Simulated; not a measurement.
# Ga2Te2O: what a guessed cell relaxes into, part 3 of 3

The task: take a trial cell of Ga2Te2O to zero force and stress.

DFT PBE, scalar-relativistic, plane waves, PAW. The steps go on from the part before.

### 5 Full relaxation

The end of the coarse run is made exact in the group found at a tolerance of 0.06 Å and reduced to its primitive cell.

input.yaml reads:

```yaml
crystal:
  lattice:
    - [4.2516424432, 0.0, 0.0]
    - [-2.1258212216, 3.6820303636, 0.0]
    - [0.0, 0.0, 6.9974367437]
  atoms:
    - { symbol: Ga, position: [0.3333333333, 0.6666666667, 0.0] }
    - { symbol: Ga, position: [0.6666666667, 0.3333333333, 0.0] }
    - { symbol: Te, position: [0.0, 0.0, 0.3017650026] }
    - { symbol: Te, position: [0.0, 0.0, 0.6982349974] }
    - { symbol: O, position: [0.6666666667, 0.3333333333, 0.5] }
basis:
  ecutwfc: 420
kpoints:
  mp_grid: { grid: [12, 12, 6] }
hamiltonian:
  xc: pbe
scf:
  occupations: { method: gaussian, width: 0.1 }
output:
  forces: true
  stress: true
  eigenvalues: true
  write_density: true
  write_potential: true
  elf: true
  volumetric_format: npy
relax:
  adjacent_minimum: "off"
  f_tol: 0.01
  max_steps: 80
  cell: { stress_tol: 0.05 }
```

Launch:

```console
$ dft run input.yaml --threads 1 --pin off --max-ram 2560MiB --backend cpu --events-out ev --progress --plain --runs-dir out
```

Log:

```text
Warning: RAYON_NUM_THREADS=1 ignored (pool sized by the plan → 1); use --threads N
Engine: dft, aarch64-unknown-linux-gnu
Pseudopotentials: kind: paw
Pseudopotential: Ga, paw, valence charge 13, recommended cutoff 420 eV (normal), Ga.paw
Pseudopotential: Te, paw, valence charge 16, recommended cutoff 420 eV (normal), Te.paw
Pseudopotential: O, paw, valence charge 6, recommended cutoff 420 eV (normal), O.paw
Functional definition: PBE
  parameter kappa = 0.804
  parameter beta = 0.06672455060314922
  exchange = pbe_x(kappa = kappa, mu = beta*pi^2/3)
  correlation = pbe_c(beta = beta)
Crystal: 5 atoms, lattice volume = 109.543 Å³
Basis set: ecut = 420 eV, 2105 PW (Γ), exchange–correlation on 60×60×96 points (8 copies of the dense FFT grid, shifted against one another)
Bands: 39, of which v1, the nominal top of the filled ones, is band 32 counted from 1 (31 counted from 0)
Symmetry: 12 space group operations
Space group: P-6m2 (ITA 187), of the structure as read, at distance tolerance 4.8e-5 Å
k-points: 76 of 864 (time reversal used)
Non-local potential: Ga, projectors of the file, l = 0: 2, l = 1: 2, l = 2: 3, l = 3: 1
Non-local potential: Te, projectors of the file, l = 0: 2, l = 1: 2, l = 2: 2, l = 3: 2
Non-local potential: O, projectors of the file, l = 0: 2, l = 1: 2, l = 2: 1
PAW form: soft (Blöchl's): semilocal exchange-correlation on the pseudo side does not see the compensation charge
PAW one-centre angular grid: Ga, 590 points (default); XC on 64 Gauss nodes
PAW one-centre angular grid: Te, 590 points (default); XC on 64 Gauss nodes
PAW one-centre angular grid: O, 110 points (default); XC on 64 Gauss nodes
Initial density: superposition of atomic densities (neutral atoms: chi_scale 0, normalization atom), corrected by the library's trained network
Initial wavefunctions: pseudopotential atomic-orbital guess
Functional: x = pbe(κ = 0.804, μ = 0.2195149727645171), c = pbe(β = 0.06672455060314922)
SCF iter   1: F=—  HF=-22089.144224 eV  |F-HF|=—  |Δ(HF+E_count)|=         —  Δρ=5.91e-3  dr2=3.34e-2  ethr=1.77e-3  ⟨swp⟩=7.2  Hψ=12647  notcnv=0  defer=1
preconditioner: auto → LDOS  [metal: Δε(μ)=0.004 eV  Ē_g=12.943 eV  σ=0.100 eV  W_gap=0.02  n_scr=34 (ndim 8)  ℏωp=23.5 eV  f_vac=0.030  D(μ)=4.75/eV (n_scr^D=36)  β→1.0]
SCF iter   2: F=—  HF=-22089.141030 eV  |F-HF|=—  |Δ(HF+E_count)|=   3.19e-3  Δρ=2.43e-3  dr2=8.99e-3  ethr=5.21e-5  ⟨swp⟩=2.5  Hψ=5312  notcnv=0  defer=13
SCF iter   3: F=—  HF=-22089.140645 eV  |F-HF|=—  |Δ(HF+E_count)|=   3.86e-4  Δρ=1.02e-3  dr2=5.25e-4  ethr=1.40e-5  ⟨swp⟩=2.9  Hψ=5377  notcnv=0  defer=13
SCF iter   4: F=—  HF=-22089.140486 eV  |F-HF|=—  |Δ(HF+E_count)|=   1.58e-4  Δρ=2.20e-4  dr2=8.11e-5  ethr=8.21e-7  ⟨swp⟩=2.0  Hψ=5312  notcnv=0  defer=13
SCF iter   5: F=—  HF=-22089.140486 eV  |F-HF|=—  |Δ(HF+E_count)|=   4.96e-7  Δρ=1.15e-4  dr2=1.86e-5  ethr=1.27e-7  ⟨swp⟩=2.0  Hψ=5296  notcnv=0  defer=13
SCF iter   6: F=—  HF=-22089.140483 eV  |F-HF|=—  |Δ(HF+E_count)|=   2.84e-6  Δρ=2.93e-5  dr2=1.64e-6  ethr=2.90e-8  ⟨swp⟩=2.8  Hψ=5757  notcnv=0  defer=13
SCF iter   7: F=—  HF=-22089.140483 eV  |F-HF|=—  |Δ(HF+E_count)|=   2.09e-7  Δρ=1.52e-5  dr2=2.56e-7  ethr=2.56e-9  ⟨swp⟩=2.1  Hψ=4455  notcnv=0  defer=13
SCF iter   8: F=-22089.140483 eV  HF=-22089.140483 eV  |F-HF|=5.08e-9  |Δ(HF+E_count)|=   6.83e-8  Δρ=3.52e-6  dr2=1.09e-8  ethr=1.56e-10  ⟨swp⟩=13.8  Hψ=21732  notcnv=0
SCF 1 converged in 8 iterations: F = -22089.140483 eV  dr2 = 1.09e-8
relax step   1: F+E_penalty+E_count = -22089.14048279 eV  Δ(F+E_penalty+E_count) = +0.000e0 eV  max|allowed force component| = 1.012e-1 eV/Å  Δτ_max = 0.0000 Å  P = +0.366 GPa  Ω = 109.543 Å³  (8 SCF iters, dr2 threshold 1.00e-7 eV, accepted)
Crystal: 5 atoms, lattice volume = 109.346 Å³
Basis set: ecut = 420 eV, 2141 PW (Γ), exchange–correlation on 60×60×96 points (8 copies of the dense FFT grid, shifted against one another)
Initial density: handed on by an earlier stage of this run
Initial wavefunctions: those handed on with the density
iter 1 solved again at ethr=7.52e-6 eV; its pass at ethr=3.10e-3 eV (dr2=4.81e-3 eV) is discarded
SCF iter   1: F=—  HF=-22089.154744 eV  |F-HF|=—  |Δ(HF+E_count)|=         —  Δρ=1.62e-3  dr2=5.77e-3  ethr=7.52e-6  ⟨swp⟩=2.0  Hψ=16858  notcnv=0
preconditioner: auto → LDOS  [metal: Δε(μ)=0.009 eV  Ē_g=12.951 eV  σ=0.100 eV  W_gap=0.05  n_scr=34 (ndim 8)  ℏωp=23.6 eV  f_vac=0.035  D(μ)=4.58/eV (n_scr^D=36)  β→1.0]
SCF iter   2: F=—  HF=-22089.154274 eV  |F-HF|=—  |Δ(HF+E_count)|=   4.71e-4  Δρ=4.42e-4  dr2=2.58e-4  ethr=7.52e-6  ⟨swp⟩=1.7  Hψ=3928  notcnv=0
SCF iter   3: F=—  HF=-22089.154341 eV  |F-HF|=—  |Δ(HF+E_count)|=   6.73e-5  Δρ=4.31e-4  dr2=1.32e-4  ethr=4.04e-7  ⟨swp⟩=2.1  Hψ=5484  notcnv=0
SCF iter   4: F=—  HF=-22089.154235 eV  |F-HF|=—  |Δ(HF+E_count)|=   1.06e-4  Δρ=7.01e-5  dr2=6.05e-6  ethr=2.06e-7  ⟨swp⟩=2.0  Hψ=4561  notcnv=0
SCF iter   5: F=-22089.154234 eV  HF=-22089.154234 eV  |F-HF|=3.48e-8  |Δ(HF+E_count)|=   5.90e-7  Δρ=2.03e-5  dr2=3.35e-7  ethr=7.81e-10  ⟨swp⟩=9.3  Hψ=23715  notcnv=0
SCF 2 converged in 5 iterations: F = -22089.154234 eV  dr2 = 3.35e-7
relax step   2: F+E_penalty+E_count = -22089.15423399 eV  Δ(F+E_penalty+E_count) = -1.375e-2 eV  max|allowed force component| = 6.664e-3 eV/Å  Δτ_max = 0.0328 Å  P = +0.259 GPa  Ω = 109.346 Å³  energy of the carried Pulay correction = +1.774e-4 eV  (5 SCF iters, dr2 threshold 5.00e-7 eV, accepted)
Crystal: 5 atoms, lattice volume = 110.094 Å³
Basis set: ecut = 420 eV, 2175 PW (Γ), exchange–correlation on 60×60×96 points (8 copies of the dense FFT grid, shifted against one another)
iter 1 solved again at ethr=3.25e-4 eV; its pass at ethr=3.10e-3 eV (dr2=2.08e-1 eV) is discarded
SCF iter   1: F=—  HF=-22089.212502 eV  |F-HF|=—  |Δ(HF+E_count)|=         —  Δρ=8.59e-3  dr2=2.07e-1  ethr=3.25e-4  ⟨swp⟩=1.2  Hψ=18056  notcnv=0
preconditioner: auto → LDOS  [metal: Δε(μ)=0.011 eV  Ē_g=12.907 eV  σ=0.100 eV  W_gap=0.06  n_scr=22 (ndim 8)  ℏωp=23.5 eV  f_vac=0.046  D(μ)=3.87/eV (n_scr^D=22)  β→1.0]
SCF iter   2: F=—  HF=-22089.192218 eV  |F-HF|=—  |Δ(HF+E_count)|=   2.03e-2  Δρ=2.25e-3  dr2=7.54e-3  ethr=3.24e-4  ⟨swp⟩=2.0  Hψ=3436  notcnv=0
SCF iter   3: F=—  HF=-22089.193024 eV  |F-HF|=—  |Δ(HF+E_count)|=   8.06e-4  Δρ=1.54e-3  dr2=1.97e-3  ethr=1.18e-5  ⟨swp⟩=2.3  Hψ=5627  notcnv=0
SCF iter   4: F=—  HF=-22089.191308 eV  |F-HF|=—  |Δ(HF+E_count)|=   1.72e-3  Δρ=5.97e-4  dr2=5.50e-4  ethr=3.07e-6  ⟨swp⟩=3.0  Hψ=6075  notcnv=0
SCF iter   5: F=—  HF=-22089.191227 eV  |F-HF|=—  |Δ(HF+E_count)|=   8.15e-5  Δρ=1.50e-4  dr2=3.58e-5  ethr=8.59e-7  ⟨swp⟩=2.0  Hψ=3724  notcnv=0
SCF iter   6: F=—  HF=-22089.191229 eV  |F-HF|=—  |Δ(HF+E_count)|=   2.56e-6  Δρ=3.90e-5  dr2=2.39e-6  ethr=5.59e-8  ⟨swp⟩=2.0  Hψ=5325  notcnv=0
SCF iter   7: F=—  HF=-22089.191229 eV  |F-HF|=—  |Δ(HF+E_count)|=   1.05e-7  Δρ=1.76e-5  dr2=5.92e-7  ethr=7.81e-10  ⟨swp⟩=13.2  Hψ=28459  notcnv=0
SCF iter   8: F=-22089.191229 eV  HF=-22089.191229 eV  |F-HF|=1.17e-8  |Δ(HF+E_count)|=   1.32e-7  Δρ=3.78e-6  dr2=1.87e-8  ethr=7.81e-10  ⟨swp⟩=10.8  Hψ=23904  notcnv=0
SCF 3 converged in 8 iterations: F = -22089.191229 eV  dr2 = 1.87e-8
relax step   3: F+E_penalty+E_count = -22089.19122906 eV  Δ(F+E_penalty+E_count) = -3.700e-2 eV  max|allowed force component| = 9.403e-2 eV/Å  Δτ_max = 0.0790 Å  P = -0.036 GPa  Ω = 110.094 Å³  energy of the carried Pulay correction = -4.957e-4 eV  (8 SCF iters, dr2 threshold 5.00e-7 eV, accepted)
[... 12 lines left out ...]
relax step   4: F+E_penalty+E_count = -22089.18291666 eV  Δ(F+E_penalty+E_count) = +8.312e-3 eV  max|allowed force component| = 2.088e-1 eV/Å  Δτ_max = 0.0341 Å  P = -0.556 GPa  Ω = 111.720 Å³  energy of the carried Pulay correction = -1.944e-3 eV  (7 SCF iters, dr2 threshold 5.00e-7 eV, rejected (line search))
[... 15 lines left out ...]
relax step   5: F+E_penalty+E_count = -22089.19192637 eV  Δ(F+E_penalty+E_count) = -6.973e-4 eV  max|allowed force component| = 4.829e-3 eV/Å  Δτ_max = 0.0081 Å  P = -0.036 GPa  Ω = 110.232 Å³  energy of the carried Pulay correction = -6.193e-4 eV  (10 SCF iters, accepted)
[... 9 lines left out ...]
relax step   6: F+E_penalty+E_count = -22089.19199221 eV  Δ(F+E_penalty+E_count) = -6.584e-5 eV  max|allowed force component| = 1.499e-4 eV/Å  Δτ_max = 0.0001 Å  P = -0.000 GPa  Ω = 110.169 Å³  energy of the carried Pulay correction = -5.631e-4 eV  (5 SCF iters, dr2 threshold 7.38e-9 eV, accepted)
[... 12 lines left out ...]
relax step   7: F+E_penalty+E_count = -22089.19589963 eV  Δ(F+E_penalty+E_count) = -3.907e-3 eV  max|allowed force component| = 5.208e-5 eV/Å  Δτ_max = 0.0000 Å  P = +0.048 GPa  Ω = 110.169 Å³  stress off target by 9.51e-2 GPa  SCF on the basis re-selected at this cell (its energy is not comparable with the rows above)  (8 SCF iters)
[... 12 lines left out ...]
relax step   8: F+E_penalty+E_count = -22089.19597686 eV  Δ(F+E_penalty+E_count) = -7.723e-5 eV  max|allowed force component| = 2.559e-3 eV/Å  Δτ_max = 0.0022 Å  P = +0.019 GPa  Ω = 110.297 Å³  energy of the carried Pulay correction = -1.150e-4 eV  (7 SCF iters, dr2 threshold 2.26e-8 eV, accepted)
iter 1 solved again at ethr=2.17e-7 eV; its pass at ethr=3.10e-3 eV (dr2=1.39e-4 eV) is discarded
SCF iter   1: F=—  HF=-22089.196066 eV  |F-HF|=—  |Δ(HF+E_count)|=         —  Δρ=9.51e-6  dr2=1.80e-8  ethr=2.17e-7  ⟨swp⟩=3.0  Hψ=20074  notcnv=0
eigensolver tolerance schedule: the retry pair's looser diagonalisation over-reported the residual by 7717.62 of it (diagonalisation noise at 1.17 of the residual, at the tolerance the schedule requests for it); recorded, not acted on — ethr = c·dr2/N_el stays at c = 1.0e-1
preconditioner: auto → LDOS  [metal: Δε(μ)=0.016 eV  Ē_g=12.910 eV  σ=0.100 eV  W_gap=0.09  n_scr=22 (ndim 8)  ℏωp=23.5 eV  f_vac=0.045  D(μ)=4.04/eV (n_scr^D=34)  β→1.0]
SCF iter   2: F=—  HF=-22089.196081 eV  |F-HF|=—  |Δ(HF+E_count)|=   1.58e-5  Δρ=2.35e-6  dr2=4.54e-9  ethr=2.81e-11  ⟨swp⟩=3.0  Hψ=5897  notcnv=0
SCF iter   3: F=—  HF=-22089.196081 eV  |F-HF|=—  |Δ(HF+E_count)|=  9.86e-10  Δρ=9.03e-7  dr2=7.88e-10  ethr=7.09e-12  ⟨swp⟩=2.0  Hψ=5409  notcnv=0
SCF iter   4: F=-22089.196081 eV  HF=-22089.196081 eV  |F-HF|=5.82e-11  |Δ(HF+E_count)|=  3.31e-10  Δρ=2.31e-7  dr2=4.49e-11  ethr=1.00e-12  ⟨swp⟩=6.4  Hψ=17617  notcnv=0
SCF 9 converged in 4 iterations: F = -22089.196081 eV  dr2 = 4.49e-11
relax step   9: F+E_penalty+E_count = -22089.19608135 eV  Δ(F+E_penalty+E_count) = -1.045e-4 eV  max|allowed force component| = 2.544e-3 eV/Å  Δτ_max = 0.0000 Å  P = +0.019 GPa  Ω = 110.297 Å³  stress off target by 3.34e-2 GPa  SCF on the basis re-selected at this cell (its energy is not comparable with the rows above)  (4 SCF iters)
basis re-selected at this cell: Δ(F+E_penalty+E_count) = -1.045e-4 eV, ΔP = +0.000 GPa vs the last step (what re-selecting the basis moved, of the pressure what is left beyond the Pulay correction that the steps carried, after the strain that the cell walked since its last selection, with what the two solves' SCF thresholds leave and, on support functions, any second-order correction that the steps lacked; it is no measure of the basis error at this ecutwfc). This SCF's stress stands 3.34e-2 GPa from its target on what of the cell is left free (relax.cell.stress_tol is 5.00e-2 GPa) and its largest allowed force component is 2.54e-3 eV/Å (relax.f_tol is 1.00e-2 eV/Å): within both
SCF converged after 4 iterations
Free energy (F): -22089.196081 eV
Harris-Foulkes:  -22089.196081 eV  (|F-HF|=5.82e-11)
Internal energy: -22089.175865 eV  (E = F + TS)
E sigma→0 (E₀):  -22089.185973 eV
Entropy (-TS):   -0.020216 eV (-4.043 meV/atom)
Fermi energy:    8.893976 eV
--- Per-component energies (eV) ---
  E_band       = -608.136158
  E_kinetic    = 758.921595
  E_local      = -6675.461254  (includes V_loc(G=0)·N_el)
  E_nonlocal   = 271.860598
  E_hartree    = 3528.053483
  E_xc         = -459.142286
  E_vxc        = -415.906520  (∫ρ·V_xc dr)
  E_paw        = -13451.418891  (= ΣΔE_a)
  E_vpaw       = -1603.658952  (= ΣTr[D̂ρ^β])
  E_aug_tail   = 0.001632  (compensation charges beyond the density's cutoff)
  E_ewald      = -6061.990743
  E_smearing   = -0.020216  (= −TS)
  E_closure    = -0.000000  (closes the sum)
  Σ components = -22089.196081   (vs F -22089.196081, Δ=0.00e0)
--- Forces (eV/Å), atoms counted from 1 ---
  atom   1  Ga    -0.00000000    -0.00000000     0.00000000
  atom   2  Ga    -0.00000000     0.00000000     0.00000000
  atom   3  Te    -0.00000000    -0.00000000    -0.00254400
  atom   4  Te    -0.00000000    -0.00000000     0.00254400
  atom   5  O     -0.00000000     0.00000000     0.00000000
  max |Σ_I F_I| component: 1.43e-16 eV/Å
--- Stress (GPa, compression-positive) ---
        0.033368       0.000000       0.000000
        0.000000       0.033368       0.000000
        0.000000       0.000000      -0.010568
  P = ⅓ Tr σ = 0.0187 GPa (0.187 kbar)
--- Band table (eV; the first three rows and the last of 76) ---
  k-point 0: bands = ["-28.5540", "-28.4757", "-28.4757", "-28.4380", "-28.4380", "-28.4238", "-28.3909", "-28.3909", "-28.3873", "-28.3873", "-7.3956", "-6.1948", "-6.1087", "-6.1087", "-6.0957", "-6.0957", "-5.9618", "-5.9618", "-5.8986", "-5.8986", "-5.8608", "-3.6318", "-1.6933", "0.6473", "6.0950", "6.0950", "6.8915", "7.4334", "8.0153", "8.0153", "8.7389", "8.7389", "9.0304", "9.0304", "9.2322", "9.4146", "12.8739", "13.3940", "13.3940"]
  k-point 1: bands = ["-28.5529", "-28.4754", "-28.4754", "-28.4383", "-28.4383", "-28.4249", "-28.3909", "-28.3909", "-28.3873", "-28.3873", "-7.3911", "-6.1948", "-6.1087", "-6.1087", "-6.0957", "-6.0957", "-5.9618", "-5.9618", "-5.8987", "-5.8987", "-5.8610", "-3.5700", "-1.9825", "1.0759", "6.1482", "6.1482", "6.4671", "7.3802", "7.9589", "7.9589", "8.6388", "8.6388", "9.0368", "9.0368", "9.3282", "9.5085", "12.4318", "13.6706", "13.6706"]
  k-point 2: bands = ["-28.5506", "-28.4748", "-28.4748", "-28.4389", "-28.4389", "-28.4272", "-28.3908", "-28.3908", "-28.3873", "-28.3873", "-7.3820", "-6.1948", "-6.1087", "-6.1087", "-6.0958", "-6.0958", "-5.9617", "-5.9617", "-5.8987", "-5.8987", "-5.8615", "-3.3872", "-2.4967", "1.9347", "5.5803", "6.2744", "6.2744", "7.2197", "7.7684", "7.7684", "8.5937", "8.5937", "8.9655", "8.9655", "9.4084", "9.9900", "11.6806", "14.3368", "14.3368"]
  k-point 75: bands = ["-28.5490", "-28.4748", "-28.4748", "-28.4394", "-28.4394", "-28.4279", "-28.3903", "-28.3902", "-28.3868", "-28.3868", "-7.1636", "-6.3329", "-6.1705", "-6.1658", "-6.1650", "-6.0324", "-5.9765", "-5.8789", "-5.8659", "-5.8648", "-5.7100", "-2.9092", "-1.8370", "1.8599", "1.9395", "4.5491", "5.5834", "6.0683", "6.4522", "7.0099", "8.2905", "8.3921", "9.3232", "10.1738", "11.9647", "12.3273", "13.1062", "13.7171", "14.5086"]
--- Relaxed structure (7 steps of the walk, 6 accepted, 2 SCFs on fresh bases) ---
  F+E_penalty+E_count = -22089.19608135 eV   max|allowed force component| = 2.544e-3 eV/Å   (the final SCF, on the basis selected at the relaxed cell)
  cell:  # Å, volume = 110.2967 Å³
    - [4.41105748034082, 0.0, 0.0]
    - [-2.20552874017041, 3.8200878355285277, 0.0]
    - [0.0, 0.0, 6.545556706839693]
  atoms:
    - { symbol: Ga, position: [0.3333333333333333, 0.6666666666666667, 1.9832673471909611e-19] }
    - { symbol: Ga, position: [0.6666666666666666, 0.3333333333333333, 1.9832673471909611e-19] }
    - { symbol: Te, position: [-3.3306690739077814e-17, -1.4802973661453342e-17, 0.2866278078722333] }
    - { symbol: Te, position: [-3.3306690739077814e-17, -1.4802973661453342e-17, 0.7133721921277665] }
    - { symbol: O, position: [0.6666666666666666, 0.3333333333333333, 0.49999999999999994] }
```

It took 6.9 min on 1 thread of Arm Neoverse V1, shared host; peak memory 0.53 GiB.

Relaxation path:

| step | E - E(step 1) (eV/cell) | largest force component (eV/Å) | pressure (GPa) | volume (Å³) |
| --- | --- | --- | --- | --- |
| 1 | 0.0000 | 0.1012 | 0.37 | 109.54 |
| 2 | -0.0138 | 0.0067 | 0.26 | 109.35 |
| 3 | -0.0507 | 0.0940 | -0.04 | 110.09 |
| 4 | -0.0424 | 0.2088 | -0.56 | 111.72 |
| 5 | -0.0514 | 0.0048 | -0.04 | 110.23 |
| 6 | -0.0515 | 0.0001 | 0.00 | 110.17 |
| 7 | -0.0554 | 0.0001 | 0.05 | 110.17 |
| 8 | -0.0555 | 0.0026 | 0.02 | 110.30 |
| 9 | -0.0556 | 0.0025 | 0.02 | 110.30 |

Step 1 is the start. Steps 7, 9 each repeat the geometry before them on a plane-wave basis chosen anew, so the energy can jump there without any move. Step 4 was tried and not accepted.

|  | before | after | change |
| --- | --- | --- | --- |
| a (Å) | 4.252 | 4.411 | +3.7 % |
| b (Å) | 4.252 | 4.411 | +3.7 % |
| c (Å) | 6.997 | 6.546 | -6.5 % |
| volume (Å³/atom) | 21.91 | 22.06 | +0.7 % |
| shortest distance (Å) | 2.455 | 2.547 | +3.7 % |
| space group (0.01 Å) | P-6m2 | P-6m2 | same |

Forces and stress were held to the start's 12 operations: a distortion of lower symmetry was not tested.

Density in a lattice plane of the grid's cell (edges 4.41 and 6.55 Å, at 0.333 of the third edge), which holds Ga and O.

Ten even steps from ' ' (0.06 e/Å³) to '@' (41.21 e/Å³):
```
                    ::--..      
                                
                                
                                
                                
                                
                                
                                
                    ....        
                    ......      
                    ....        
                                
                                
                                
                                
                                
                                
                                
                    ::--..      
                  ..##@@--      
```
Columns run along the first of these edges and rows up along the second, over one cell in 16 and 20 even steps from the bottom left corner. Atoms in the plane (fractional): Ga at (0.67, 0.00), O at (0.67, 0.50).

ELF in the same plane.

Ten even steps from ' ' (0.04) to '@' (0.82):
```
------::----==----..      ::--==
------------------::::::::------
--========----::::::::::::::::--
==********++--::..............--
++########**==..            ..--
++########**--..      ..      ::
--++******==....::==****++::....
..--==++--::..::**@@@@@@@@##--..
  ..::::..  ..==%%@@%%%%@@@@**::
    ....    ..++@@@@**++%%@@##::
  ..::::..  ..==%%@@%%%%@@@@**::
..--==++--::..::**@@@@@@@@##--..
--++******==....::==****++::....
++########**--..      ..      ::
++########**==..            ..--
==********++--::..............--
--========----::::::::::::::::--
------------------::::::::------
------::----==----..      ::--==
==----::----==--::  ..::  ::--==
```
Columns run along the first of these edges and rows up along the second, over one cell in 16 and 20 even steps from the bottom left corner. Atoms in the plane (fractional): Ga at (0.67, 0.00), O at (0.67, 0.50).

Both are smooth fields of the valence electrons: close to the nuclei they are not physical.

Outside the cores ELF peaks at 0.83 in the shell around O, 0.6 Å from O; 0.66 beside Te, off the lines to its neighbours, 1.3 Å from Te.

### 6 What came out

The summary covers parts 1 to 3. Changes of volume or cell count from the first structure of part 1.

| quantity | value |
| --- | --- |
| symmetry at the end (tolerance 0.05 Å) | space group P-6m2 (No. 187) |
| conventional cell | a = 4.411 Å, b = 4.411 Å, c = 6.546 Å, α = 90.00°, β = 90.00°, γ = 120.00° |
| volume | 22.06 Å³/atom |
| energy over the elements (uncorrected; H, N, O, F and Cl as molecules) | +0.35 eV/atom |
| gap on the mesh | none (metal) |

The space group P-6m2 (No. 187) is kept, and the volume per atom shrinks by 6.4 % from the first guess. With a positive formation energy it can't be a ground state. No finished test with a distortion of lower symmetry is shown, so the end may be a saddle point. The runs treat Te without spin-orbit coupling.
